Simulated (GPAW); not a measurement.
NbTe: relaxation of cell and atoms with PBE+D4

The system is NbTe.

```
Te Nb
1.0
     3.70297    0.00000    0.00000
    -1.85149    3.20687    0.00000
     0.00000    0.00000    3.69421
Te Nb
1 1
Direct
  0.66667 0.33333 0.00000
  0.00000 0.00000 0.50000
```

The cell comes from a database or a generator and needn't be the stable form of this composition.

```
Program             : GPAW 26.7.0
Task                : relaxation of cell and atoms
Functional          : PBE
Dispersion          : D4
Potentials or basis : GPAW PAW data sets (gpaw-data 1.2.1)
Cutoff              : 600 eV
Basis               : pw
k mesh              : 6 × 6 × 5
Occupations         : fermi-dirac, width 0.05 eV
Spin                : no spin polarisation
Maxiter             : 150
Optimizer           : BFGS
Fmax                : 0.05 eV/Å
Max steps           : 100
```

```json
{"Relaxed volume": "21.09 Å³/atom", "Relaxed cell": "a = 3.643 Å, b = 3.643 Å, c = 3.670 Å, α = 90.00°, β = 90.00°, γ = 120.00°", "Space group after relaxing (to 0.05 Å)": "P-6m2 (No. 187)", "Energy gained by relaxing": "13.6 meV/atom", "Ionic steps": "5", "Pressure after relaxing": "-0.2 GPa", "Band gap on the k mesh": "none (metal or under the smearing width)", "Dispersion energy per atom": "-0.495 eV"}
```

Stress tensor (GPa, compression positive):
```
-0.32  0.00  0.00
 0.00 -0.32  0.00
 0.00  0.00 -0.04
```

The path:
| step | energy change (eV) | largest force (eV/Å) | pressure (GPa) | volume (Å³) |
| --- | --- | --- | --- | --- |
| 1 | 0.0000 | 0.0000 | -4.73 | 43.87 |
| 2 | -0.0149 | 0.0000 | -3.15 | 43.26 |
| 3 | -0.0262 | 0.0000 | 0.18 | 42.11 |
| 4 | -0.0265 | 0.0000 | 0.04 | 42.15 |
| 5 | -0.0273 | 0.0000 | -0.23 | 42.18 |

Final structure:
```
Te Nb
1.0
     3.64327    0.00000    0.00000
    -1.82164    3.15517    0.00000
     0.00000    0.00000    3.66967
Te Nb
1 1
Direct
  0.66667 0.33333 0.00000
  0.00000 0.00000 0.50000
```

Levels at points of the mesh, in eV from the Fermi level:
| k point | band 8 | band 9 | band 10 | band 11 | band 12 | band 13 |
| --- | --- | --- | --- | --- | --- | --- |
| (0.00, 0.00, 0.00) | -3.29 | -2.56 | 0.04 | 0.04 | 2.48 | 2.48 |
| (0.50, 0.00, 0.00) | -2.90 | -2.70 | -0.32 | 1.23 | 1.54 | 3.02 |
| (0.50, 0.50, 0.00) | -2.90 | -2.70 | -0.32 | 1.23 | 1.54 | 3.02 |

Wall time 70 s on 1 thread of Arm Neoverse V2, with other jobs on the host, peak memory 0.19 GiB.

Caveat: the real-space grid changes only in steps as the cell moves; pairwise dispersion overbinds metals, which lowers pressure and volume. The run has no spin-orbit coupling, so splittings on Te are missing.
